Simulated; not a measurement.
# BeGaH (singlet): correlated methods under varied settings at distance Ga1–Be2 = 6.871 Å, part 2 of 2

Gaussian basis; the settings change from run to run.

## Step 5: BCCD(T)/def2-SVP

Contents of in.yaml:

```yaml
crystal:
  periodic: [false, false, false]
  atoms:
    - {symbol: Ga, position_ang: [0.000000, 0.000000, 5.033790]}
    - {symbol: Be, position_ang: [0.000000, 0.000000, -1.837210]}
    - {symbol: H, position_ang: [0.000000, 0.000000, -3.196580]}
basis:
  gaussian: {orbitals: def2-SVP}
magnetization: {spin_polarized: true, initial_magnetization: 0}
hamiltonian: {xc: {name: r2SCAN}}
correlation: {method: bccd_t, electrons: valence}
scf: {lower_state_search: light}
```

The run is started by

```console
$ dft run in.yaml --threads 1 --pin off --events-out ev --progress --plain --max-ram 2393MiB
```

What it wrote:

```text
Functional definition: r2SCAN
  name "r2SCAN"
  cite "Furness, Kaplan, Ning, Perdew & Sun, J. Phys. Chem. Lett. 11, 8208 (2020) doi:10.1021/acs.jpclett.0c02405"
  cite "Furness, Kaplan, Ning, Perdew & Sun, J. Phys. Chem. Lett. 11, 9248 (2020) doi:10.1021/acs.jpclett.0c03077"
  parent r2scan
  parameter k0 = 0.174
  parameter k1 = 0.065
  parameter a1 = 4.9479
  exchange = r2scan_x(k0 = k0, k1 = k1, a1 = a1)
  correlation = r2scan_c
498 factors; integrals over basis functions are off by at most 5.6e-4 eV
mean field evaluation 1: about -52778.2228 eV, gradient 1.5e1 eV
mean field evaluation 2: about -52778.1891 eV, gradient 1.5e1 eV
mean field evaluation 4: about -52775.1239 eV, gradient 1.2e1 eV
mean field evaluation 8: about -52775.2599 eV, gradient 9.9e0 eV
mean field evaluation 16: about -52782.9053 eV, gradient 2.3e-1 eV
mean field evaluation 32: about -52783.9203 eV, gradient 4.7e-9 eV
mean field evaluation 64: about -52783.9188 eV, gradient 2.6e-6 eV
mean field evaluation 96: about -52783.9203 eV, gradient 1.6e-3 eV
mean field evaluation 128: about -52783.9203 eV, gradient 1.0e-3 eV
mean field evaluation 160: about -52783.9202 eV, gradient 6.4e-2 eV
mean field evaluation 192: about -52783.9187 eV, gradient 6.9e-2 eV
mean field evaluation 224: about -52741.0352 eV, gradient 1.6e1 eV
mean field -52783.92032343 eV, -1939.7732936598 hartree, gradient 1.0e-10 eV, S^2 1.002672; 11 other end points of the search recorded, 0 dependent functions left out
9 core orbitals not correlated, not the lowest: weight in the atoms' cores, before any rotation towards them, 1.000 or more for the frozen orbitals, at most 0.000 for the correlated occupied ones
reference -52738.22011691 eV, -1938.0938420468 hartree; 9, 9 occupied and 28, 28 virtual orbitals, 498 factors
second order -5.70730340 eV of doubles, -0.34937752 eV of singles
cycle   1  -5.53087756 eV  change    5.0e-1 eV  update   9.7e-2
cycle   2  -5.91320568 eV  change   -3.8e-1 eV  update   4.1e-2
cycle   3  -5.99758486 eV  change   -8.4e-2 eV  update   1.6e-2
cycle   4  -5.99520367 eV  change    2.4e-3 eV  update   4.6e-3
cycle   5  -6.00088940 eV  change   -5.7e-3 eV  update   2.0e-3
cycle   6  -6.00045038 eV  change    4.4e-4 eV  update   9.6e-4
cycle   7  -6.00073057 eV  change   -2.8e-4 eV  update   2.3e-4
cycle   8  -6.00089066 eV  change   -1.6e-4 eV  update   6.9e-5
cycle   9  -6.00085593 eV  change    3.5e-5 eV  update   4.2e-5
cycle  10  -6.00085826 eV  change   -2.3e-6 eV  update   3.3e-5
cycle  11  -6.00087279 eV  change   -1.5e-5 eV  update   2.9e-5
cycle  12  -6.00085654 eV  change    1.6e-5 eV  update   2.5e-5
cycle  13  -6.00086768 eV  change   -1.1e-5 eV  update   1.9e-5
perturbative correction -0.20991159 eV, -0.0077141086 hartree
Total energy: -52744.43089618 eV, -1938.3220839751 hartree
```

It took 52 s on 1 thread of Arm Neoverse V1, shared host.

From the report: ⟨S²⟩ of the determinant 1.003 (pure singlet: 0.00); correlation -6.2108 eV; largest double amplitude 0.10. The determinant is far from a pure spin state, so its energy mixes those of several spin states (harmless only where they are near-degenerate, as at dissociation).

## Step 6: NEVPT2(8,7)/cc-pVDZ

Contents of in.yaml:

```yaml
crystal:
  periodic: [false, false, false]
  atoms:
    - {symbol: Ga, position_ang: [0.000000, 0.000000, 5.033790]}
    - {symbol: Be, position_ang: [0.000000, 0.000000, -1.837210]}
    - {symbol: H, position_ang: [0.000000, 0.000000, -3.196580]}
basis:
  gaussian: {orbitals: cc-pVDZ}
correlation: {method: sc_nevpt2, electrons: valence, active_space: {window: {electrons: 8, orbitals: 7}}}
output: {forces: true}
```

Launched as before.

What it wrote:

```text
Functional definition: HF
  name "HF"
  cite "Fock, Z. Phys. 61, 126 (1930) doi:10.1007/BF01340294"
  parent pbe
  exchange = exact_x
  correlation = 0
498 factors; integrals over basis functions are off by at most 9.2e-4 eV
mean field evaluation 1: about -52739.8490 eV, gradient 1.0e1 eV
mean field evaluation 2: about -52739.9084 eV, gradient 1.0e1 eV
mean field evaluation 4: about -52740.5204 eV, gradient 6.3e0 eV
mean field evaluation 8: about -52742.1301 eV, gradient 6.8e-1 eV
mean field evaluation 16: about -52742.1344 eV, gradient 3.7e-4 eV
mean field evaluation 32: about -52741.6745 eV, gradient 1.6e0 eV
mean field evaluation 64: about -52742.0833 eV, gradient 3.2e-1 eV
mean field evaluation 96: about -52742.1338 eV, gradient 3.1e-1 eV
mean field evaluation 128: about -52741.6961 eV, gradient 5.8e-2 eV
mean field -52742.13435833 eV, -1938.2376877659 hartree, gradient 1.4e-6 eV, S^2 0.000000; 8 other end points of the search recorded, 0 dependent functions left out; unrestricted orbitals would lower it
reference -52742.13435833 eV, -1938.2376877659 hartree; 18, 18 occupied and 28, 28 virtual orbitals, 498 factors
state -52745.61025753 eV, -1938.3654247054 hartree
state -52745.61025753 eV, -1938.3654247054 hartree; corrected -52746.98719500 eV, -1938.4160262241 hartree
state -52745.57868751 eV, -1938.3642645288 hartree
state -52745.57868751 eV, -1938.3642645288 hartree; corrected -52747.17590814 eV, -1938.4229613043 hartree
state -52745.57868751 eV, -1938.3642645288 hartree; corrected -52747.17590814 eV, -1938.4229613043 hartree
the calculation of the forces begins
WARN: the results are in doubt because another end's mean lies 0.032 eV lower, and its corrected mean 0.189 eV higher
Total energy: -52747.17590814 eV, -1938.4229613043 hartree
Atom 0 at     0.000000     0.000000     5.033790 Å, force    -0.000000    -0.000000    -0.002399 eV/Å
Atom 1 at     0.000000     0.000000    -1.837210 Å, force    -0.000000    -0.000001    -0.127339 eV/Å
Atom 2 at     0.000000     0.000000    -3.196580 Å, force     0.000000     0.000001     0.129737 eV/Å
Dipole moment:     0.000000     0.000000     0.038521 e Å
In doubt: another end's mean lies 0.032 eV lower, and its corrected mean 0.189 eV higher
```

It took 30 s on 1 thread of Arm Neoverse V1, shared host.

From the report: 608 determinants; active occupations 2.00, 2.00, 1.93, 1.00, 1.00, 0.04, 0.04. Mind the lines of doubt at the end of the log.

## Step 7: All runs side by side

Where basis and cores are those of an earlier FCI/cc-pVDZ run (-52747.2305 eV), and the state is the same kind, the miss against it is given. † marks a result that the program doubts.

```csv
level,correlated,functions,energy (eV),from FCI (meV),time
BCCD on RHF/cc-pVDZ †,valence,46,-52747.2854,,9 s
CCSD on UHF/cc-pVDZ,outside noble gas,46,-52747.1996,30.8,24 s
BCCD(T) on RHF/aug-cc-pVDZ †,outside noble gas,68,-52747.3997,,16 s
BCCD(T)/def2-SVP (on r2SCAN orbitals),valence,46,-52744.4309,,52 s
"NEVPT2(8,7)/cc-pVDZ †",valence,46,-52747.1759,,30 s
```

## Step 8: What came out

The summary covers parts 1 to 2.

| quantity | value |
| --- | --- |
| runs | 5 |
| quickest | BCCD on RHF/cc-pVDZ †, 9 s |
| slowest | BCCD(T)/def2-SVP (on r2SCAN orbitals), 52 s |

In words: Total energies in different bases, with other cores or another treatment of relativity can't be set against each other. BCCD(T)/def2-SVP (on r2SCAN orbitals) took 6 times as long as BCCD on RHF/cc-pVDZ †; the jobs differ in more than the method.
